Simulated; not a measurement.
# CH4BInOSi: one molecule under many settings

Aim: run CH4BInOSi under a spread of inputs, and see what each costs and gives.

Method: the settings change from run to run; program: unnamed code, Gaussian basis.

## (1) The geometry

The geometry comes from an earlier relaxation with PBE0-D4 in a triple-zeta def2 set; it is a stationary point, not always the lowest conformer. In takes a core potential in def2 sets; no spin-orbit term is included.

9 atoms, charge 0, spin multiplicity 1.

Atoms are counted from 1 here; the program's logs count them from 0.

Bond lengths: O1–C2 1.155 Å, C2–B4 1.432 Å, In3–B4 2.069 Å, In3–H6 1.697 Å, B4–Si5 1.974 Å, Si5–H7 1.495 Å, Si5–H8 1.491 Å, Si5–H9 1.491 Å. Angles: O1–C2–B4 179.5°, B4–In3–H6 176.0°, C2–B4–In3 112.7°, C2–B4–Si5 128.1°, In3–B4–Si5 119.1°, B4–Si5–H7 109.1°, B4–Si5–H8 113.5°, B4–Si5–H9 113.6°, H7–Si5–H8 106.5°, H7–Si5–H9 106.5°, H8–Si5–H9 107.1°.

As a file:

```xyz
9
CH4BInOSi
O     1.30411   -2.77940   -0.21478
C     0.89972   -1.70261   -0.10747
In    1.83248    0.98585    0.61602
B     0.38806   -0.37139    0.02233
Si   -1.45451    0.26226   -0.29278
H     2.93475    2.18264    1.09912
H    -1.51709    1.73406   -0.03593
H    -1.92407    0.05625   -1.69286
H    -2.46346   -0.36765    0.60635
```

## (2) PBE0-DH/def2-SVP

Set apart from the defaults: finite nuclei, a point charge of 0.50 e beside it.

Input file in.yaml:

```yaml
crystal:
  periodic: [false, false, false]
  atoms:
    - {symbol: O, position_ang: [1.304114, -2.779400, -0.214778]}
    - {symbol: C, position_ang: [0.899716, -1.702607, -0.107473]}
    - {symbol: In, position_ang: [1.832483, 0.985846, 0.616020]}
    - {symbol: B, position_ang: [0.388057, -0.371395, 0.022334]}
    - {symbol: Si, position_ang: [-1.454507, 0.262256, -0.292780]}
    - {symbol: H, position_ang: [2.934754, 2.182641, 1.099118]}
    - {symbol: H, position_ang: [-1.517088, 1.734065, -0.035931]}
    - {symbol: H, position_ang: [-1.924075, 0.056252, -1.692857]}
    - {symbol: H, position_ang: [-2.463462, -0.367647, 0.606347]}
basis:
  gaussian: {orbitals: def2-SVP, nuclear_model: gaussian, point_charges: [{charge: 0.50, position_ang: [5.772, 0.863, -0.477]}]}
hamiltonian: {xc: {name: PBE0-DH}}
output: {forces: true}
```

Started as:

```sh
dft run in.yaml --threads 4 --pin off --events-out ev --progress --plain --max-ram 10444MiB
```

Output:

```text
Functional definition: PBE0-DH
  name "PBE0-DH"
  cite "Brémond & Adamo, J. Chem. Phys. 135, 024106 (2011) doi:10.1063/1.3604569"
  cite "Perdew, Burke & Ernzerhof, Phys. Rev. Lett. 77, 3865 (1996) doi:10.1103/PhysRevLett.77.3865"
  parameter a = 1/2
  parameter c = 1/8
  exchange = (1 - a)*pbe_x + a*exact_x
  correlation = (1 - c)*pbe_c + c*(mp2_os + mp2_ss)
1125 factors; integrals over basis functions are off by at most 1.2e-3 eV
mean field evaluation 1: about -16851.2624 eV, gradient 3.7e1 eV
mean field evaluation 2: about -16851.5408 eV, gradient 3.6e1 eV
mean field evaluation 4: about -16855.6954 eV, gradient 4.6e0 eV
mean field evaluation 8: about -16855.7940 eV, gradient 7.1e-1 eV
mean field evaluation 16: about -16855.7958 eV, gradient 8.1e-4 eV
mean field -16855.79584947 eV, -619.4390721994 hartree, gradient 9.0e-6 eV, S^2 0.000000; 0 other end points of the search recorded, 0 dependent functions left out
12 core orbitals not correlated: weight in the atoms' cores, before any rotation towards them, 1.000 or more for the frozen orbitals, at most 0.000 for the correlated occupied ones
reference -16855.79587198 eV, -619.4390730264 hartree; 17, 17 occupied and 77, 77 virtual orbitals, 1125 factors
second order -20.58256004 eV of doubles, -0.00000000 eV of singles
the calculation of the forces begins
Total energy: -16858.36869198 eV, -619.5336224177 hartree
Atom 0 at     1.304114    -2.779400    -0.214778 Å, force    -0.026458     0.157968     0.017272 eV/Å
Atom 1 at     0.899716    -1.702607    -0.107473 Å, force     0.225962    -0.681989    -0.044272 eV/Å
Atom 2 at     1.832483     0.985846     0.616020 Å, force    -0.289354    -0.026269     0.042279 eV/Å
Atom 3 at     0.388057    -0.371395     0.022334 Å, force     0.031059     0.396486     0.053773 eV/Å
Atom 4 at    -1.454507     0.262256    -0.292780 Å, force    -0.295866     0.121090    -0.069747 eV/Å
Atom 5 at     2.934754     2.182641     1.099118 Å, force     0.177835     0.035169     0.012267 eV/Å
Atom 6 at    -1.517088     1.734065    -0.035931 Å, force     0.025480     0.017263     0.005639 eV/Å
Atom 7 at    -1.924075     0.056252    -1.692857 Å, force     0.038923    -0.013388    -0.012840 eV/Å
Atom 8 at    -2.463462    -0.367647     0.606347 Å, force     0.049255    -0.023933     0.023137 eV/Å
Dipole moment:     0.336642     0.444292     0.242117 e Å
```

Wall time 1.6 s (4 threads of AMD EPYC 9R45, shared host); peak memory 0.29 GiB.

Largest force 0.720 eV/Å, dipole 2.92 D.

## (3) B3LYP/def2-TZVPP

This run has atoms shaken by 0.08 Å, D4 dispersion.

Input file in.yaml:

```yaml
crystal:
  periodic: [false, false, false]
  atoms:
    - {symbol: O, position_ang: [1.201351, -2.841872, -0.212581]}
    - {symbol: C, position_ang: [0.871303, -1.601497, -0.023605]}
    - {symbol: In, position_ang: [1.863502, 1.011383, 0.482859]}
    - {symbol: B, position_ang: [0.330811, -0.341757, 0.189768]}
    - {symbol: Si, position_ang: [-1.409566, 0.212009, -0.265810]}
    - {symbol: H, position_ang: [3.038680, 2.046730, 1.177208]}
    - {symbol: H, position_ang: [-1.462433, 1.762037, 0.017082]}
    - {symbol: H, position_ang: [-1.990086, 0.014956, -1.646602]}
    - {symbol: H, position_ang: [-2.477589, -0.470687, 0.547158]}
basis:
  gaussian: {orbitals: def2-TZVPP}
hamiltonian: {xc: {name: B3LYP}, dispersion: d4}
output: {forces: true}
```

The command is unchanged.

Output:

```text
Functional definition: B3LYP
  name "B3LYP"
  cite "Stephens, Devlin, Chabalowski & Frisch, J. Phys. Chem. 98, 11623 (1994) doi:10.1021/j100096a001"
  cite "Becke, Phys. Rev. A 38, 3098 (1988) doi:10.1103/PhysRevA.38.3098"
  cite "Lee, Yang & Parr, Phys. Rev. B 37, 785 (1988) doi:10.1103/PhysRevB.37.785"
  cite "Vosko, Wilk & Nusair, Can. J. Phys. 58, 1200 (1980) doi:10.1139/p80-159"
  parameter a0 = 0.2
  parameter ax = 0.72
  parameter ac = 0.81
  exchange = (1 - a0 - ax)*slater_x + ax*b88_x + a0*exact_x
  correlation = (1 - ac)*vwn_rpa_c + ac*lyp_c
1492 factors; their error is unknown
mean field evaluation 1: about -16869.5086 eV, gradient 5.8e1 eV
mean field evaluation 2: about -16757.1916 eV, gradient 1.7e2 eV
mean field evaluation 4: about -16877.8197 eV, gradient 2.5e1 eV
mean field evaluation 8: about -16879.1399 eV, gradient 3.1e-1 eV
mean field evaluation 16: about -16879.1911 eV, gradient 3.3e-3 eV
mean field -16879.19108832 eV, -620.2988313692 hartree, gradient 5.4e-5 eV, S^2 0.000000; 0 other end points of the search recorded, 0 dependent functions left out
the calculation of the forces begins
reference -16879.19140414 eV, -620.2988429754 hartree; 29, 29 occupied and 212, 212 virtual orbitals, 1492 factors
Total energy: -16879.57286587 eV, -620.3128614354 hartree
Atom 0 at     1.201351    -2.841872    -0.212581 Å, force    -1.823054     8.178481     1.317587 eV/Å
Atom 1 at     0.871303    -1.601497    -0.023605 Å, force     2.022672    -9.572074    -1.528180 eV/Å
Atom 2 at     1.863502     1.011383     0.482859 Å, force     0.480088     0.361005     0.583715 eV/Å
Atom 3 at     0.330811    -0.341757     0.189768 Å, force     0.906883     0.327008    -0.038250 eV/Å
Atom 4 at    -1.409566     0.212009    -0.265810 Å, force    -2.339938     1.442719    -0.137058 eV/Å
Atom 5 at     3.038680     2.046730     1.177208 Å, force    -0.003286     0.054665    -0.230434 eV/Å
Atom 6 at    -1.462433     1.762037     0.017082 Å, force    -0.132963    -1.153129    -0.232600 eV/Å
Atom 7 at    -1.990086     0.014956    -1.646602 Å, force     0.573352     0.102979     0.176405 eV/Å
Atom 8 at    -2.477589    -0.470687     0.547158 Å, force     0.316245     0.258346     0.088816 eV/Å
Dipole moment:     0.616200     0.849956     0.145263 e Å
```

Run time: 1.8 s. Hardware: 4 threads of AMD EPYC 9R45, shared host; peak memory 0.72 GiB.

Largest force 9.902 eV/Å, dipole 5.09 D.

## (4) PBEsol/ANO-RCC-VTZP

Options: unrestricted orbitals, D3(BJ) dispersion, high accuracy.

Input file in.yaml:

```yaml
crystal:
  periodic: [false, false, false]
  atoms:
    - {symbol: O, position_ang: [1.304114, -2.779400, -0.214778]}
    - {symbol: C, position_ang: [0.899716, -1.702607, -0.107473]}
    - {symbol: In, position_ang: [1.832483, 0.985846, 0.616020]}
    - {symbol: B, position_ang: [0.388057, -0.371395, 0.022334]}
    - {symbol: Si, position_ang: [-1.454507, 0.262256, -0.292780]}
    - {symbol: H, position_ang: [2.934754, 2.182641, 1.099118]}
    - {symbol: H, position_ang: [-1.517088, 1.734065, -0.035931]}
    - {symbol: H, position_ang: [-1.924075, 0.056252, -1.692857]}
    - {symbol: H, position_ang: [-2.463462, -0.367647, 0.606347]}
basis:
  gaussian: {orbitals: ANO-RCC-VTZP}
magnetization: {spin_polarized: true, initial_magnetization: 0}
hamiltonian: {xc: {name: PBEsol}, dispersion: d3bj}
accuracy: high
```

Launched as before.

Output:

```text
Functional definition: PBEsol
  name "PBEsol"
  cite "Perdew et al., Phys. Rev. Lett. 100, 136406 (2008) doi:10.1103/PhysRevLett.100.136406"
  cite "Perdew, Burke & Ernzerhof, Phys. Rev. Lett. 77, 3865 (1996) doi:10.1103/PhysRevLett.77.3865"
  parent pbesol
  exchange = pbesol_x
  correlation = pbesol_c
4554 factors; integrals over basis functions are off by at most 5.1e-9 eV
mean field evaluation 1: about -171614.9028 eV, gradient 4.4e1 eV
mean field evaluation 2: about -171518.2765 eV, gradient 1.2e2 eV
mean field evaluation 4: about -171624.7778 eV, gradient 1.2e1 eV
mean field evaluation 8: about -171625.6964 eV, gradient 2.4e-1 eV
mean field evaluation 16: about -171625.6928 eV, gradient 9.1e-5 eV
mean field -171625.69276946 eV, -6307.1278772050 hartree, gradient 5.9e-9 eV, S^2 0.000000; 1 other end points of the search recorded, 0 dependent functions left out
reference -171625.69277894 eV, -6307.1278775531 hartree; 43, 43 occupied and 205, 205 virtual orbitals, 4554 factors
Total energy: -171625.79770494 eV, -6307.1317335125 hartree
Relativity: scalar
```

It took 38 s on 4 threads of AMD EPYC 9R45, shared host; peak memory 2.2 GiB.

⟨S²⟩ 0.000.

## (5) SVWN5/def2-mTZVPP

Options: a point charge of 0.50 e beside it, high accuracy.

Edit in.yaml of step 4 so:

```diff
@@ -13,5 +13,5 @@
 basis:
-  gaussian: {orbitals: ANO-RCC-VTZP}
-magnetization: {spin_polarized: true, initial_magnetization: 0}
-hamiltonian: {xc: {name: PBEsol}, dispersion: d3bj}
+  gaussian: {orbitals: def2-mTZVPP, point_charges: [{charge: 0.50, position_ang: [5.627, 0.981, 0.843]}]}
+hamiltonian: {xc: {name: SVWN5}}
 accuracy: high
+output: {forces: true}
```

Launched as before.

Output:

```text
Functional definition: SVWN5
  name "SVWN5"
  cite "Dirac, Proc. Camb. Phil. Soc. 26, 376 (1930) doi:10.1017/S0305004100016108"
  cite "Slater, Phys. Rev. 81, 385 (1951) doi:10.1103/PhysRev.81.385"
  cite "Vosko, Wilk & Nusair, Can. J. Phys. 58, 1200 (1980) doi:10.1139/p80-159"
  exchange = slater_x
  correlation = vwn5_c
2998 factors; integrals over basis functions are off by at most 3.0e-8 eV
mean field evaluation 1: about -16792.3023 eV, gradient 6.6e1 eV
mean field evaluation 2: about -16678.1654 eV, gradient 1.6e2 eV
mean field evaluation 4: about -16801.0829 eV, gradient 3.3e1 eV
mean field evaluation 8: about -16805.1565 eV, gradient 7.2e-1 eV
mean field evaluation 16: about -16805.1554 eV, gradient 8.8e-4 eV
mean field -16805.15537274 eV, -617.5780690047 hartree, gradient 4.9e-8 eV, S^2 0.000000; 1 other end points of the search recorded, 0 dependent functions left out
the calculation of the forces begins
reference -16805.15537792 eV, -617.5780691950 hartree; 29, 29 occupied and 116, 116 virtual orbitals, 2998 factors
Total energy: -16805.15537792 eV, -617.5780691950 hartree
Atom 0 at     1.304114    -2.779400    -0.214778 Å, force     0.213206    -0.625852    -0.070493 eV/Å
Atom 1 at     0.899716    -1.702607    -0.107473 Å, force    -0.215431     0.786483     0.112169 eV/Å
Atom 2 at     1.832483     0.985846     0.616020 Å, force    -0.571960    -0.332701    -0.171870 eV/Å
Atom 3 at     0.388057    -0.371395     0.022334 Å, force     0.266371     0.007561     0.063602 eV/Å
Atom 4 at    -1.454507     0.262256    -0.292780 Å, force     0.009332     0.073862    -0.001666 eV/Å
Atom 5 at     2.934754     2.182641     1.099118 Å, force     0.195796     0.046578     0.045015 eV/Å
Atom 6 at    -1.517088     1.734065    -0.035931 Å, force     0.029238     0.106370     0.026493 eV/Å
Atom 7 at    -1.924075     0.056252    -1.692857 Å, force     0.042947    -0.030259    -0.120128 eV/Å
Atom 8 at    -2.463462    -0.367647     0.606347 Å, force    -0.003571    -0.073984     0.111937 eV/Å
Dipole moment:     0.103327     0.393790     0.136201 e Å
```

Run time: 2.1 s. Hardware: 4 threads of AMD EPYC 9R45, shared host; peak memory 0.53 GiB.

Largest force 0.823 eV/Å, dipole 2.06 D.

## (6) rPW86-PBE/def2-mTZVP

Set apart from the defaults: atoms shaken by 0.08 Å.

Input file in.yaml:

```yaml
crystal:
  periodic: [false, false, false]
  atoms:
    - {symbol: O, position_ang: [1.361438, -2.846723, -0.143904]}
    - {symbol: C, position_ang: [0.956833, -1.590072, -0.106331]}
    - {symbol: In, position_ang: [1.846543, 1.131558, 0.753139]}
    - {symbol: B, position_ang: [0.414639, -0.352513, 0.082209]}
    - {symbol: Si, position_ang: [-1.511292, 0.239271, -0.281521]}
    - {symbol: H, position_ang: [2.916211, 2.293893, 1.079391]}
    - {symbol: H, position_ang: [-1.507948, 1.676506, 0.012558]}
    - {symbol: H, position_ang: [-2.023827, 0.064917, -1.788193]}
    - {symbol: H, position_ang: [-2.418580, -0.426405, 0.524828]}
basis:
  gaussian: {orbitals: def2-mTZVP}
hamiltonian: {xc: {name: rPW86-PBE}}
output: {forces: true}
```

The command is unchanged.

Output:

```text
Functional definition: rPW86-PBE
  name "rPW86-PBE"
  cite "Murray, Lee & Langreth, J. Chem. Theory Comput. 5, 2754 (2009) doi:10.1021/ct900365q"
  cite "Perdew, Burke & Ernzerhof, Phys. Rev. Lett. 77, 3865 (1996) doi:10.1103/PhysRevLett.77.3865"
  parent pbe
  exchange = rpw86_x
  correlation = pbe_c
1264 factors; their error is unknown
mean field evaluation 1: about -16883.9513 eV, gradient 6.8e1 eV
mean field evaluation 2: about -16518.3714 eV, gradient 2.6e2 eV
mean field evaluation 4: about -16867.0922 eV, gradient 1.2e2 eV
mean field evaluation 8: about -16897.9961 eV, gradient 1.6e0 eV
mean field evaluation 16: about -16897.9901 eV, gradient 3.6e-3 eV
mean field -16897.99008394 eV, -620.9896817158 hartree, gradient 4.9e-5 eV, S^2 0.000000; 0 other end points of the search recorded, 0 dependent functions left out
the calculation of the forces begins
reference -16897.99022722 eV, -620.9896869811 hartree; 29, 29 occupied and 103, 103 virtual orbitals, 1264 factors
Total energy: -16897.99022722 eV, -620.9896869811 hartree
Atom 0 at     1.361438    -2.846723    -0.143904 Å, force    -2.156174     7.331968    -0.045230 eV/Å
Atom 1 at     0.956833    -1.590072    -0.106331 Å, force     3.100481    -9.725349    -0.014224 eV/Å
Atom 2 at     1.846543     1.131558     0.753139 Å, force    -1.542877    -1.803555    -0.773754 eV/Å
Atom 3 at     0.414639    -0.352513     0.082209 Å, force    -1.040772     2.901362     0.155082 eV/Å
Atom 4 at    -1.511292     0.239271    -0.281521 Å, force     1.813303     0.337406    -2.575795 eV/Å
Atom 5 at     2.916211     2.293893     1.079391 Å, force     1.123961     1.272131     0.458942 eV/Å
Atom 6 at    -1.507948     1.676506     0.012558 Å, force    -0.268844     0.581028     0.116837 eV/Å
Atom 7 at    -2.023827     0.064917    -1.788193 Å, force     0.543211     0.148639     1.261090 eV/Å
Atom 8 at    -2.418580    -0.426405     0.524828 Å, force    -1.572290    -1.043630     1.417052 eV/Å
Dipole moment:     0.396151     0.960388     0.357902 e Å
```

Run time: 1.2 s. Hardware: 4 threads of AMD EPYC 9R45, shared host; peak memory 0.25 GiB.

Largest force 10.208 eV/Å, dipole 5.28 D.

## (7) r2SCANh/STO-3G

Set apart from the defaults: coordinates scaled by 0.96, high accuracy.

Input file in.yaml:

```yaml
crystal:
  periodic: [false, false, false]
  atoms:
    - {symbol: O, position_ang: [1.251949, -2.668224, -0.206187]}
    - {symbol: C, position_ang: [0.863727, -1.634503, -0.103174]}
    - {symbol: In, position_ang: [1.759183, 0.946412, 0.591379]}
    - {symbol: B, position_ang: [0.372535, -0.356540, 0.021441]}
    - {symbol: Si, position_ang: [-1.396327, 0.251766, -0.281069]}
    - {symbol: H, position_ang: [2.817364, 2.095336, 1.055153]}
    - {symbol: H, position_ang: [-1.456405, 1.664702, -0.034494]}
    - {symbol: H, position_ang: [-1.847112, 0.054002, -1.625143]}
    - {symbol: H, position_ang: [-2.364924, -0.352941, 0.582093]}
basis:
  gaussian: {orbitals: STO-3G}
hamiltonian: {xc: {name: r2SCANh}}
accuracy: high
output: {forces: true}
```

Same command.

Output:

```text
Functional definition: r2SCANh
  name "r2SCANh"
  cite "Bursch, Neugebauer, Ehlert & Grimme, J. Chem. Phys. 156, 134105 (2022) doi:10.1063/5.0086040"
  cite "Furness, Kaplan, Ning, Perdew & Sun, J. Phys. Chem. Lett. 11, 8208 (2020) doi:10.1021/acs.jpclett.0c02405"
  cite "Furness, Kaplan, Ning, Perdew & Sun, J. Phys. Chem. Lett. 11, 9248 (2020) doi:10.1021/acs.jpclett.0c03077"
  parent r2scan
  parameter a = 0.1
  parameter k0 = 0.174
  parameter k1 = 0.065
  parameter a1 = 4.9479
  exchange = (1 - a)*r2scan_x(k0 = k0, k1 = k1, a1 = a1) + a*exact_x
  correlation = r2scan_c
1116 factors; integrals over basis functions are off by at most 5.6e-8 eV
mean field evaluation 1: about -166254.0536 eV, gradient 3.2e1 eV
mean field evaluation 2: about -166243.8903 eV, gradient 5.2e1 eV
mean field evaluation 4: about -166257.7083 eV, gradient 7.3e0 eV
mean field evaluation 8: about -166257.8242 eV, gradient 2.4e-1 eV
mean field evaluation 16: about -166257.8245 eV, gradient 6.7e-6 eV
mean field -166257.82445957 eV, -6109.8623552882 hartree, gradient 2.1e-8 eV, S^2 0.000000; 0 other end points of the search recorded, 0 dependent functions left out
the calculation of the forces begins
reference -166257.82446004 eV, -6109.8623553055 hartree; 43, 43 occupied and 12, 12 virtual orbitals, 1116 factors
Total energy: -166257.82446004 eV, -6109.8623553055 hartree
Atom 0 at     1.251949    -2.668224    -0.206187 Å, force     5.416028   -14.079841    -1.372872 eV/Å
Atom 1 at     0.863727    -1.634503    -0.103174 Å, force    -4.923057    12.303180     1.155667 eV/Å
Atom 2 at     1.759183     0.946412     0.591379 Å, force    -1.852651    -1.727195    -0.758755 eV/Å
Atom 3 at     0.372535    -0.356540     0.021441 Å, force     2.806886     3.909753     1.392791 eV/Å
Atom 4 at    -1.396327     0.251766    -0.281069 Å, force    -0.087787     0.284808     0.031874 eV/Å
Atom 5 at     2.817364     2.095336     1.055153 Å, force    -0.703012    -0.731432    -0.302178 eV/Å
Atom 6 at    -1.456405     1.664702    -0.034494 Å, force    -0.217177     0.272344    -0.000647 eV/Å
Atom 7 at    -1.847112     0.054002    -1.625143 Å, force    -0.148744    -0.059639    -0.376140 eV/Å
Atom 8 at    -2.364924    -0.352941     0.582093 Å, force    -0.290486    -0.171977     0.230261 eV/Å
Dipole moment:     0.432878     0.366685     0.170530 e Å
```

Wall time 1.6 s (4 threads of AMD EPYC 9R45, shared host); peak memory 0.3 GiB.

Largest force 15.148 eV/Å, dipole 2.85 D.

## (8) B3LYP/def2-mTZVP

Set apart from the defaults: atoms shaken by 0.03 Å, D3(BJ) with three-body dispersion, the search for lower states set to light.

Input file in.yaml:

```yaml
crystal:
  periodic: [false, false, false]
  atoms:
    - {symbol: O, position_ang: [1.279147, -2.811869, -0.216825]}
    - {symbol: C, position_ang: [0.935603, -1.677520, -0.082519]}
    - {symbol: In, position_ang: [1.823803, 0.934894, 0.566211]}
    - {symbol: B, position_ang: [0.391605, -0.389434, 0.001523]}
    - {symbol: Si, position_ang: [-1.458327, 0.254119, -0.275004]}
    - {symbol: H, position_ang: [2.958917, 2.202607, 1.107855]}
    - {symbol: H, position_ang: [-1.527635, 1.704043, -0.090234]}
    - {symbol: H, position_ang: [-1.865356, 0.030167, -1.719640]}
    - {symbol: H, position_ang: [-2.480592, -0.338076, 0.603409]}
basis:
  gaussian: {orbitals: def2-mTZVP}
hamiltonian: {xc: {name: B3LYP}, dispersion: d3bjatm}
scf: {lower_state_search: light}
output: {forces: true}
```

Launched as before.

Output:

```text
Functional definition: B3LYP
  name "B3LYP"
  cite "Stephens, Devlin, Chabalowski & Frisch, J. Phys. Chem. 98, 11623 (1994) doi:10.1021/j100096a001"
  cite "Becke, Phys. Rev. A 38, 3098 (1988) doi:10.1103/PhysRevA.38.3098"
  cite "Lee, Yang & Parr, Phys. Rev. B 37, 785 (1988) doi:10.1103/PhysRevB.37.785"
  cite "Vosko, Wilk & Nusair, Can. J. Phys. 58, 1200 (1980) doi:10.1139/p80-159"
  parameter a0 = 0.2
  parameter ax = 0.72
  parameter ac = 0.81
  exchange = (1 - a0 - ax)*slater_x + ax*b88_x + a0*exact_x
  correlation = (1 - ac)*vwn_rpa_c + ac*lyp_c
1326 factors; integrals over basis functions are off by at most 7.2e-4 eV
mean field evaluation 1: about -16869.8337 eV, gradient 5.8e1 eV
mean field evaluation 2: about -16812.1437 eV, gradient 1.4e2 eV
mean field evaluation 4: about -16878.6705 eV, gradient 1.8e1 eV
mean field evaluation 8: about -16879.4371 eV, gradient 1.2e0 eV
mean field evaluation 16: about -16879.4415 eV, gradient 5.6e-4 eV
mean field -16879.44150353 eV, -620.3080339582 hartree, gradient 2.4e-5 eV, S^2 0.000000; 0 other end points of the search recorded, 0 dependent functions left out
the calculation of the forces begins
reference -16879.44181416 eV, -620.3080453739 hartree; 29, 29 occupied and 103, 103 virtual orbitals, 1326 factors
Total energy: -16879.85893713 eV, -620.3233743602 hartree
Atom 0 at     1.279147    -2.811869    -0.216825 Å, force    -0.358121     2.401807     0.430778 eV/Å
Atom 1 at     0.935603    -1.677520    -0.082519 Å, force     0.261832    -3.542804    -0.703574 eV/Å
Atom 2 at     1.823803     0.934894     0.566211 Å, force     1.232912     1.426951     0.614608 eV/Å
Atom 3 at     0.391605    -0.389434     0.001523 Å, force    -0.634944     0.318550     0.080464 eV/Å
Atom 4 at    -1.458327     0.254119    -0.275004 Å, force     0.026515    -0.424454    -0.968970 eV/Å
Atom 5 at     2.958917     2.202607     1.107855 Å, force    -0.432797    -0.533603    -0.250769 eV/Å
Atom 6 at    -1.527635     1.704043    -0.090234 Å, force     0.035927     0.493488     0.158604 eV/Å
Atom 7 at    -1.865356     0.030167    -1.719640 Å, force    -0.003082     0.012063     0.490610 eV/Å
Atom 8 at    -2.480592    -0.338076     0.603409 Å, force    -0.128242    -0.152000     0.148248 eV/Å
Dipole moment:     0.444027     0.611153     0.238109 e Å
```

Wall time 0.95 s (4 threads of AMD EPYC 9R45, shared host); peak memory 0.35 GiB.

Largest force 3.621 eV/Å, dipole 3.80 D.

(Continued in part 2 of 2.)
